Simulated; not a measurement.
# BiBrO (001): surface energy and levels

This session takes BiBrO and sets out to cut the (001) surface, relax it and get its surface energy and levels.

Method: DFT PBEsol, scalar-relativistic, plane waves, PAW.

1 further run of the same task is left out (set aside as unsound or not needed).

**1. The structure to begin with**

It takes space group P4/nmm (No. 129, tetragonal). Conventional cell: a = 3.906 Å, b = 3.906 Å, c = 8.284 Å, α = 90.00°, β = 90.00°, γ = 90.00°. Around Bi (site symmetry 4mm) lie 4 O at 2.32 Å and 4 Br at 3.16 Å. Br (site symmetry 4mm) has 4 Bi at 3.16 Å as nearest neighbours. O (site symmetry -4m2) has 4 Bi at 2.32 Å as nearest neighbours.

Structure file:

```cif
data_structure
_symmetry_space_group_name_H-M 'P4/nmm:1'
_symmetry_Int_Tables_number 129
_cell_length_a 3.9061
_cell_length_b 3.9061
_cell_length_c 8.2838
_cell_angle_alpha 90.000
_cell_angle_beta 90.000
_cell_angle_gamma 90.000
_cell_volume 126.39
loop_
_atom_site_label
_atom_site_type_symbol
_atom_site_symmetry_multiplicity
_atom_site_Wyckoff_symbol
_atom_site_fract_x
_atom_site_fract_y
_atom_site_fract_z
_atom_site_occupancy
Bi1 Bi 2 c 0.00000 0.50000 0.15134 1
Br1 Br 2 c 0.00000 0.50000 0.66226 1
O1 O 2 a 0.00000 0.00000 0.00000 1
```

This cell was relaxed beforehand with the same method: volume 21.07 Å³/atom, gap on the mesh 2.12 eV.

**2. The bulk's band edges**

Input file input.yaml:

```yaml
crystal:
  lattice:
    - [3.906087985, 0.0, 0.0]
    - [0.0, 3.906087985, 0.0]
    - [0.0, 0.0, 8.2837902383]
  atoms:
    - { symbol: Bi, position: [0.0, 0.5, 0.1513391822] }
    - { symbol: Bi, position: [0.5, 0.0, 0.8486608178] }
    - { symbol: Br, position: [0.0, 0.5, 0.662262744] }
    - { symbol: Br, position: [0.5, 0.0, 0.337737256] }
    - { symbol: O, position: [0.0, 0.0, 0.0] }
    - { symbol: O, position: [0.5, 0.5, 0.0] }
basis:
  ecutwfc: 420
kpoints:
  mp_grid: { grid: [8, 8, 4] }
  band_path: { path: [VBM, CBM], npoints: 2 }
hamiltonian:
  xc: pbesol
scf:
  occupations: { method: gaussian, width: 0.02 }
output:
  forces: true
  stress: true
  eigenvalues: true
```

The log of the run (excerpt; [...] marks lines left out):

```text
[...]
SCF converged after 7 iterations
Free energy (F): -31080.588691 eV
[...]
E sigma→0 (E₀):  -31080.588691 eV
Fermi energy:    8.238461 eV
[...]
--- Forces (eV/Å), atoms counted from 1 ---
  atom   1  Bi     0.00000000     0.00000000    -0.00136307
  atom   2  Bi     0.00000000     0.00000000     0.00136307
  atom   3  Br     0.00000000     0.00000000     0.00038499
  atom   4  Br     0.00000000     0.00000000    -0.00038499
  atom   5  O      0.00000000     0.00000000     0.00000000
  atom   6  O      0.00000000     0.00000000     0.00000000
[...]
--- Stress (GPa, compression-positive) ---
       -0.008259       0.000000       0.000000
        0.000000      -0.008259       0.000000
        0.000000       0.000000       0.025974
  P = ⅓ Tr σ = 0.0032 GPa (0.032 kbar)
--- Band table (eV; the first three rows and the last of 45) ---
[...]
```

It took 39 s on 1 thread of an Arm CPU, shared host; peak memory 0.43 GiB.

It gives the reference energy and the valence top over the mean potential, needed to line up the bands later. Its energy with the smearing taken to zero: -5180.0981 eV/atom.

**3. Cutting the (001) slab**

Planes are indexed in the bulk's conventional cell (P4/nmm (No. 129)), a = 3.906 Å, b = 3.906 Å, c = 8.284 Å, α = 90.00°, β = 90.00°, γ = 90.00°.

Cut from the relaxed bulk: a (001) slab, 13.9 Å thick as cut, with 15 Å of vacuum; its outer planes are Br (top) and Br (bottom).

The slab as cut. Its planes from the bottom up:

```tsv
plane	atoms per cell	height over the lowest (Å)
1	Br	0.00
2	Bi	1.54
3	O2	2.80
4	Bi	4.05
5	Br	5.60
6	Br	8.28
7	Bi	9.83
8	O2	11.08
9	Bi	12.34
10	Br	13.88
```

**4. The slab as cut, atoms at the bulk's places**

A dipole layer in the vacuum cancels the field that periodic copies would set up if the slab's two faces differ.

Input file input.yaml:

```yaml
crystal:
  lattice:
    - [3.906087985, 0.0, 0.0]
    - [0.0, 3.906087985, 0.0]
    - [0.0, 0.0, 28.8792794068]
  atoms:
    - { symbol: Br, position: [0.0, 0.5, 0.2597017708] }
    - { symbol: Bi, position: [0.5, 0.0, 0.3131685669] }
    - { symbol: O, position: [0.0, 0.0, 0.3565790004] }
    - { symbol: O, position: [0.5, 0.5, 0.3565790004] }
    - { symbol: Bi, position: [0.0, 0.5, 0.399989434] }
    - { symbol: Br, position: [0.5, 0.0, 0.4534562301] }
    - { symbol: Br, position: [0.0, 0.5, 0.5465437699] }
    - { symbol: Bi, position: [0.5, 0.0, 0.600010566] }
    - { symbol: O, position: [0.0, 0.0, 0.6434209996] }
    - { symbol: O, position: [0.5, 0.5, 0.6434209996] }
    - { symbol: Bi, position: [0.0, 0.5, 0.6868314331] }
    - { symbol: Br, position: [0.5, 0.0, 0.7402982292] }
basis:
  ecutwfc: 420
kpoints:
  mp_grid: { grid: [7, 7, 1] }
hamiltonian:
  xc: pbesol
scf:
  occupations: { method: gaussian, width: 0.05 }
output:
  forces: true
  stress: true
  eigenvalues: true
efield:
  axis: 3
  dipole_correction: true
```

The log of the run (excerpt; [...] marks lines left out):

```text
Warning: RAYON_NUM_THREADS=1 ignored (pool sized by the plan → 1); use --threads N
[...]
Pseudopotentials: kind: paw
Pseudopotential: Br, paw, valence charge 7, recommended cutoff 420 eV (normal), Br.paw
Pseudopotential: Bi, paw, valence charge 15, recommended cutoff 420 eV (normal), Bi.paw
Pseudopotential: O, paw, valence charge 6, recommended cutoff 420 eV (normal), O.paw
Functional definition: PBEsol
[...]
Crystal: 12 atoms, lattice volume = 440.626 Å³
Basis set: ecut = 420 eV, 8721 PW (Γ), exchange–correlation on 54×54×400 points (8 copies of the dense FFT grid, shifted against one another)
Bands: 68, of which v1, the nominal top of the filled ones, is band 56 counted from 1 (55 counted from 0)
Symmetry: 8 space group operations
k-points: 10 of 49
[...]
Fermi energy:    2.188753 eV
Dipole field:    D = -0.000026 V/Å  (p = -0.000064 e·Å, saw-weighted, corrected)
Work function:   Φ+ = 5.9551 eV   Φ− = 5.9543 eV
Levels:          The Fermi level and band energies are counted from a zero that moves with the ramp; work functions are not
[...]
--- Forces (eV/Å), atoms counted from 1 ---
  atom   1  Br     0.00000000     0.00000000    -0.05385295
  atom   2  Bi    -0.00000000     0.00000000     0.05362392
  atom   3  O      0.00000000     0.00000000     0.00005532
  atom   4  O     -0.00000000     0.00000000     0.00005532
  atom   5  Bi    -0.00000000     0.00000000    -0.00268370
  atom   6  Br     0.00000000     0.00000000    -0.00039175
  atom   7  Br    -0.00000000     0.00000000     0.00044887
  atom   8  Bi    -0.00000000     0.00000000     0.00252256
[...]
--- Stress (GPa, compression-positive) ---
       -0.125269       0.000000       0.000000
        0.000000      -0.125269       0.000000
       -0.000000       0.000000       0.066812
  P = ⅓ Tr σ = -0.0612 GPa (-0.612 kbar)
--- Band table (eV; the first three rows and the last of 10) ---
[...]
```

Wall time 43 s (1 thread of an Arm CPU, shared host); peak memory 0.64 GiB.

This gives gap on the mesh 2.19 eV; ionisation potential 7.05 eV; electron affinity 4.86 eV.

**5. Relaxing the (001) slab**

input.yaml, as its differences from that of step 4:

```diff
@@ -28,4 +28,7 @@
   forces: true
-  stress: true
   eigenvalues: true
+relax:
+  adjacent_minimum: "off"
+  f_tol: 0.02
+  max_steps: 60
 efield:
```

The log of the run:

```text
Warning: RAYON_NUM_THREADS=1 ignored (pool sized by the plan → 1); use --threads N
Engine: dft, aarch64-unknown-linux-gnu
[... 5 set-up lines as earlier in the session ...]
  exchange = pbesol_x
  correlation = pbesol_c
Crystal: 12 atoms, lattice volume = 440.626 Å³
Basis set: ecut = 420 eV, 8721 PW (Γ), exchange–correlation on 54×54×400 points (8 copies of the dense FFT grid, shifted against one another)
Bands: 68, of which v1, the nominal top of the filled ones, is band 56 counted from 1 (55 counted from 0)
[... 1 set-up line as earlier in the session ...]
k-points: 10 of 49
Non-local potential: Br, projectors of the file, l = 0: 2, l = 1: 2, l = 2: 2
Non-local potential: Bi, projectors of the file, l = 0: 2, l = 1: 2, l = 2: 2, l = 3: 2
Non-local potential: O, projectors of the file, l = 0: 2, l = 1: 2, l = 2: 1
PAW form: soft (Blöchl's): semilocal exchange-correlation on the pseudo side does not see the compensation charge
PAW frozen core: Br, regenerated for the run's functional, and the local potential with it (the file was generated under x = pbe(κ = 0.804, μ = 0.2195149727645171), c = pbe(β = 0.06672455060314922))
PAW frozen core: Bi, regenerated for the run's functional, and the local potential with it (the file was generated under x = pbe(κ = 0.804, μ = 0.2195149727645171), c = pbe(β = 0.06672455060314922))
PAW frozen core: O, regenerated for the run's functional, and the local potential with it (the file was generated under x = pbe(κ = 0.804, μ = 0.2195149727645171), c = pbe(β = 0.06672455060314922))
PAW one-centre angular grid: Br, 110 points (default); XC on 64 Gauss nodes
PAW one-centre angular grid: Bi, 590 points (default); XC on 64 Gauss nodes
PAW one-centre angular grid: O, 110 points (default); XC on 64 Gauss nodes
Initial density: superposition of atomic densities (neutral atoms: chi_scale 0, normalization atom), corrected by the library's trained network
Initial wavefunctions: pseudopotential atomic-orbital guess
Functional: x = pbesol(κ = 0.804, μ = 0.12345679012345678), c = pbesol(β = 0.046)
SCF iter   1: F=—  HF=-62161.171450 eV  |F-HF|=—  |Δ(HF+E_count)|=         —  Δρ=7.33e-3  dr2=2.40e-1  ethr=1.77e-3  p=-0.000 e·Å  D=-4.79e-15 V/Å  ΔV_dip=0.00 eV  dr2_dipole=3.60e-7  V_vac-E_F(+/−)=6.08/6.08 eV  ⟨swp⟩=10.8  Hψ=3263  notcnv=0  defer=3
efield: sawtooth ramp at fractional position 0.9500 (placed from the atoms, in the widest stretch of the axis that holds none; the zero of the levels goes with the place), width 0.1000; the density the first Hamiltonian is built on has a dipole p = -0.000 e·Å; the dipole correction subtracts the counter field D = -4.79e-15 V/Å, which shifts the + side's vacuum level by +0.00 eV against the − side's; the planar-averaged density in the ramp window peaks in size at 7.7e-6 e/Å³
preconditioner: auto → Resta (q_TF=auto, 2.171 Å⁻¹)  ε∞=2.3  [insulator: Δε(μ)=2.133 eV  Ē_g=16.368 eV  σ=0.050 eV  W_gap=1.00  n_scr=70 (ndim 8)  ℏωp=18.7 eV  f_vac=0.426  D(μ)=0.00/eV (n_scr^D=0)  ε∞_Penn≈2.3  vacuum switching on, ρ_ref=1.9e-2 e/Å³]
SCF iter   2: F=—  HF=-62161.142809 eV  |F-HF|=—  |Δ(HF+E_count)|=   2.86e-2  Δρ=3.94e-3  dr2=9.91e-2  ethr=2.14e-4  p=-0.000 e·Å  D=-1.28e-4 V/Å  ΔV_dip=0.00 eV  dr2_dipole=7.06e-7  V_vac-E_F(+/−)=5.94/5.94 eV  ⟨swp⟩=2.3  Hψ=1215  notcnv=0  defer=62
SCF iter   3: F=—  HF=-62161.127565 eV  |F-HF|=—  |Δ(HF+E_count)|=   1.52e-2  Δρ=1.20e-3  dr2=5.77e-3  ethr=8.85e-5  p=-0.000 e·Å  D=-2.06e-5 V/Å  ΔV_dip=0.00 eV  dr2_dipole=1.52e-9  V_vac-E_F(+/−)=5.94/5.94 eV  ⟨swp⟩=2.2  Hψ=931  notcnv=0  defer=62
SCF iter   4: F=—  HF=-62161.126421 eV  |F-HF|=—  |Δ(HF+E_count)|=   1.14e-3  Δρ=3.86e-4  dr2=5.51e-4  ethr=5.15e-6  p=0.000 e·Å  D=3.57e-6 V/Å  ΔV_dip=-0.00 eV  dr2_dipole=6.12e-9  V_vac-E_F(+/−)=5.96/5.96 eV  ⟨swp⟩=2.8  Hψ=939  notcnv=0  defer=62
SCF iter   5: F=—  HF=-62161.126686 eV  |F-HF|=—  |Δ(HF+E_count)|=   2.65e-4  Δρ=1.93e-4  dr2=3.61e-4  ethr=4.92e-7  p=-0.000 e·Å  D=-2.17e-5 V/Å  ΔV_dip=0.00 eV  dr2_dipole=2.75e-8  V_vac-E_F(+/−)=5.94/5.94 eV  ⟨swp⟩=2.9  Hψ=1350  notcnv=0  defer=62
SCF iter   6: F=—  HF=-62161.126688 eV  |F-HF|=—  |Δ(HF+E_count)|=   2.15e-6  Δρ=5.97e-5  dr2=1.28e-5  ethr=3.23e-7  p=0.000 e·Å  D=1.33e-6 V/Å  ΔV_dip=-0.00 eV  dr2_dipole=1.10e-10  V_vac-E_F(+/−)=5.96/5.96 eV  ⟨swp⟩=2.0  Hψ=780  notcnv=0  defer=62
iter 7 did not close the SCF: its close was put off until two iterations running show no level that it waits for move by more than its bar (scf_convergence_deferred on its scf_iter line)
SCF iter   7: F=-62161.126694 eV  HF=-62161.126695 eV  |F-HF|=1.40e-6  |Δ(HF+E_count)|=   6.90e-6  Δρ=2.52e-5  dr2=2.32e-6  ethr=8.93e-9  p=-0.000 e·Å  D=-1.12e-6 V/Å  ΔV_dip=0.00 eV  dr2_dipole=1.27e-10  V_vac-E_F(+/−)=5.95/5.95 eV  ⟨swp⟩=13.4  Hψ=3616  notcnv=0
iter 8 did not close the SCF: its close was put off until two iterations running show no level that it waits for move by more than its bar (scf_convergence_deferred on its scf_iter line)
SCF iter   8: F=-62161.126695 eV  HF=-62161.126695 eV  |F-HF|=2.23e-8  |Δ(HF+E_count)|=   4.89e-8  Δρ=3.90e-6  dr2=9.06e-8  ethr=2.07e-9  p=0.000 e·Å  D=3.80e-6 V/Å  ΔV_dip=-0.00 eV  dr2_dipole=1.11e-9  V_vac-E_F(+/−)=5.95/5.95 eV  ⟨swp⟩=4.3  Hψ=2495  notcnv=0
SCF iter   9: F=-62161.126695 eV  HF=-62161.126695 eV  |F-HF|=6.48e-8  |Δ(HF+E_count)|=   4.08e-8  Δρ=4.16e-6  dr2=7.53e-8  ethr=8.09e-11  p=-0.000 e·Å  D=-3.49e-6 V/Å  ΔV_dip=0.00 eV  dr2_dipole=8.53e-10  V_vac-E_F(+/−)=5.95/5.95 eV  ⟨swp⟩=1.5  Hψ=1721  notcnv=0
SCF 1 converged in 9 iterations: F = -62161.126695 eV  dr2 = 7.53e-8
relax step   1: F+E_penalty+E_count = -62161.12669502 eV  Δ(F+E_penalty+E_count) = +0.000e0 eV  max|allowed force component| = 5.388e-2 eV/Å  Δτ_max = 0.0000 Å  (9 SCF iters, dr2 threshold 1.00e-5 eV, accepted)
[... 13 lines left out ...]
relax step   2: F+E_penalty+E_count = -62161.12718286 eV  Δ(F+E_penalty+E_count) = -4.878e-4 eV  max|allowed force component| = 5.344e-2 eV/Å  Δτ_max = 0.0255 Å  (7 SCF iters, accepted)
[... 9 lines left out ...]
relax step   3: F+E_penalty+E_count = -62161.12760132 eV  Δ(F+E_penalty+E_count) = -4.185e-4 eV  max|allowed force component| = 2.600e-3 eV/Å  Δτ_max = 0.0070 Å  (6 SCF iters, accepted)
SCF converged after 6 iterations
Free energy (F): -62161.127601 eV
Harris-Foulkes:  -62161.127601 eV  (|F-HF|=2.94e-8)
Internal energy: -62161.127601 eV  (E = F + TS)
E sigma→0 (E₀):  -62161.127601 eV
Fermi energy:    2.170073 eV
Dipole field:    D = 0.000001 V/Å  (p = 0.000003 e·Å, saw-weighted, corrected)
Work function:   Φ+ = 5.9914 eV   Φ− = 5.9914 eV
Levels:          The Fermi level and band energies are counted from a zero that moves with the ramp; work functions are not
--- Per-component energies (eV) ---
  E_band       = -1167.124212
  E_kinetic    = 2436.197886
  E_local      = -86828.114665  (includes V_loc(G=0)·N_el)
  E_nonlocal   = 2740.882209
  E_hartree    = 41597.160377
  E_xc         = -1942.577130
  E_vxc        = -1370.272055  (∫ρ·V_xc dr)
  E_paw        = -51458.278866  (= ΣΔE_a)
  E_vpaw       = -1340.156170  (= ΣTr[D̂ρ^β])
  E_aug_tail   = 0.007939  (compensation charges beyond the density's cutoff)
  E_efield     = 0.000000  (sawtooth field / dipole correction)
  E_vefield    = -0.000000  (∫n·V_field dr)
  E_ewald      = 31292.725408
  E_core_change = 0.869242  (= ΣΔE_core)
  E_smearing   = -0.000000  (= −TS)
  E_closure    = -0.000000  (closes the sum)
  Σ components = -62161.127601   (vs F -62161.127601, Δ=0.00e0)
--- Forces (eV/Å), atoms counted from 1 ---
  atom   1  Br    -0.00000000     0.00000000     0.00053446
  atom   2  Bi    -0.00000000     0.00000000     0.00243108
  atom   3  O      0.00000000     0.00000000    -0.00085675
  atom   4  O      0.00000000     0.00000000    -0.00085675
  atom   5  Bi     0.00000000     0.00000000    -0.00259977
  atom   6  Br     0.00000000     0.00000000    -0.00084691
  atom   7  Br     0.00000000     0.00000000     0.00086485
  atom   8  Bi     0.00000000     0.00000000     0.00257193
  atom   9  O      0.00000000     0.00000000     0.00086834
  atom  10  O     -0.00000000     0.00000000     0.00086834
  atom  11  Bi     0.00000000     0.00000000    -0.00243755
  atom  12  Br     0.00000000     0.00000000    -0.00054108
  max |Σ_I F_I| component: 1.68e-7 eV/Å
--- Band table (eV; the first three rows and the last of 10) ---
  k-point 0: bands = ["-21.0074", "-21.0074", "-20.8082", "-20.8082", "-20.8082", "-20.8082", "-20.7990", "-20.7990", "-20.7965", "-20.7965", "-20.7628", "-20.7628", "-20.7431", "-20.7430", "-20.7364", "-20.7364", "-20.7364", "-20.7364", "-20.7149", "-20.7149", "-17.4845", "-17.4841", "-14.9107", "-14.9106", "-12.6433", "-12.4654", "-12.3621", "-12.2651", "-8.4702", "-8.4589", "-6.1610", "-6.1521", "-3.6258", "-3.6258", "-3.6223", "-3.6223", "-0.8242", "-0.8238", "-0.6763", "-0.6763", "-0.6750", "-0.6520", "-0.6520", "-0.0362", "-0.0171", "-0.0171", "0.0595", "0.1166", "0.1709", "0.1842", "0.1842", "0.3255", "0.3255", "0.4838", "0.4838", "0.7031", "3.2674", "3.3643", "3.7143", "4.0401", "5.9426", "5.9426", "6.0184", "6.0184", "7.7133", "7.7661", "7.7661", "7.8084"]
[... 3 lines left out ...]
--- Relaxed structure (3 steps of the walk, 3 accepted, 0 SCFs on fresh bases) ---
  F+E_penalty+E_count = -62161.12760132 eV   max|allowed force component| = 2.600e-3 eV/Å
  atoms:
    - { symbol: Br, position: [2.4396124478660482e-36, 0.5, 0.25905971472145245] }
    - { symbol: Bi, position: [0.5, 0.0, 0.31310664994325993] }
    - { symbol: O, position: [-6.805234722994767e-36, 0.0, 0.35649453207798903] }
    - { symbol: O, position: [0.5, 0.5, 0.35649453207798903] }
    - { symbol: Bi, position: [-3.723618999374495e-36, 0.5, 0.399907303476875] }
    - { symbol: Br, position: [0.5, 0.0, 0.45338565507539685] }
    - { symbol: Br, position: [2.4396124478660486e-36, 0.5, 0.5466141793807152] }
    - { symbol: Bi, position: [0.5, 0.0, 0.6000927360463929] }
    - { symbol: O, position: [5.521228171486321e-36, 0.0, 0.6435054687001266] }
    - { symbol: O, position: [0.5, 0.5, 0.6435054687001266] }
    - { symbol: Bi, position: [-6.420032757542238e-37, 0.5, 0.686893381864929] }
    - { symbol: Br, position: [0.5, 0.0, 0.7409403779347477] }
```

Wall time 1.8 min (1 thread of an Arm CPU, shared host); peak memory 0.64 GiB.

Step by step:

```csv
step,energy from step 1 (eV/cell),largest force component (eV/Å)
1,0.0000,0.0539
2,-0.0005,0.0534
3,-0.0009,0.0026
```

Step 1 is the start.

From the log: gap on the mesh 2.20 eV; ionisation potential 7.09 eV; electron affinity 4.89 eV.

Plane-averaged electrostatic potential energy of an electron across the slab, counted from the valence-band top:

z (Å), V (eV) and a bar:
```
     1.73       7.09 ##############################
     2.31       7.09 ##############################
     2.89       7.09 ##############################
     3.18       7.09 ##############################
     3.75       7.09 ##############################
     4.33       7.09 ##############################
     4.91       7.08 ##############################
     5.49       7.02 ##############################
     5.78       6.92 ##############################
     6.35       6.02 ############################
     6.93       0.29 ##################
     7.51      -5.62 ########
     8.09      -3.00 #############
     8.37      -3.58 ############
     8.95     -10.44 
     9.53      -5.94 ########
    10.11      -5.61 ########
    10.69      -4.61 ##########
    10.97      -4.89 ##########
    11.55     -10.61 
    12.13      -4.84 ##########
    12.71      -4.67 ##########
    13.28      -4.54 ##########
    13.57      -0.88 ################
    14.15       5.65 ############################
    14.73       5.65 ############################
    15.31      -0.88 ################
    15.59      -4.54 ##########
    16.17      -4.67 ##########
    16.75      -4.84 ##########
    17.33     -10.61 
    17.91      -4.89 ##########
    18.19      -4.61 ##########
    18.77      -5.61 ########
    19.35      -5.94 ########
    19.93     -10.44 
    20.50      -3.58 ############
    20.79      -3.00 #############
    21.37      -5.62 ########
    21.95       0.29 ##################
    22.53       6.02 ############################
    23.10       6.92 ##############################
    23.39       7.02 ##############################
    23.97       7.08 ##############################
    24.55       7.09 ##############################
    25.12       7.09 ##############################
    25.70       7.09 ##############################
    25.99       7.09 ##############################
    26.57       7.09 ##############################
    27.15       7.09 ##############################
```

**6. Surface energy and levels of (001)**

γ = (E_slab − N E_bulk) / (2A); here N = 12 and A = 15.26 Å².

|  | as cut | relaxed |
| --- | --- | --- |
| surface energy, mean of both faces | 0.03 J/m² | 0.03 J/m² |
| gap of the slab on the mesh | 2.19 eV | 2.20 eV |
| dipole along +c (e·Å/cell) | 0.000 | 0.000 |

Spacings of the planes, from the bottom up:

```tsv
plane	atoms	spacing to the next, as cut (Å)	relaxed (Å)	change (%)	rumpling (Å)
1	Br	1.544	1.561	+1.1	0.000
2	Bi	1.254	1.253	-0.1	0.000
3	O2	1.254	1.254	0.0	0.000
4	Bi	1.544	1.544	0.0	0.000
5	Br	2.688	2.692	+0.2	0.000
6	Br	1.544	1.544	0.0	0.000
7	Bi	1.254	1.254	0.0	0.000
8	O2	1.254	1.253	-0.1	0.000
9	Bi	1.544	1.561	+1.1	0.000
10	Br				0.000
```

**7. What came out**

| quantity | value |
| --- | --- |
| surface energy, (001), cut with Br on top | 0.03 J/m² |

**Reading.** The outermost spacing of (001) expands by 1.1 %, and relaxation gains 0.000 J/m² a face. The cut goes through weak bonds, and this functional has no dispersion term. These runs have no spin-orbit coupling; with Bi it would split and shift bands.
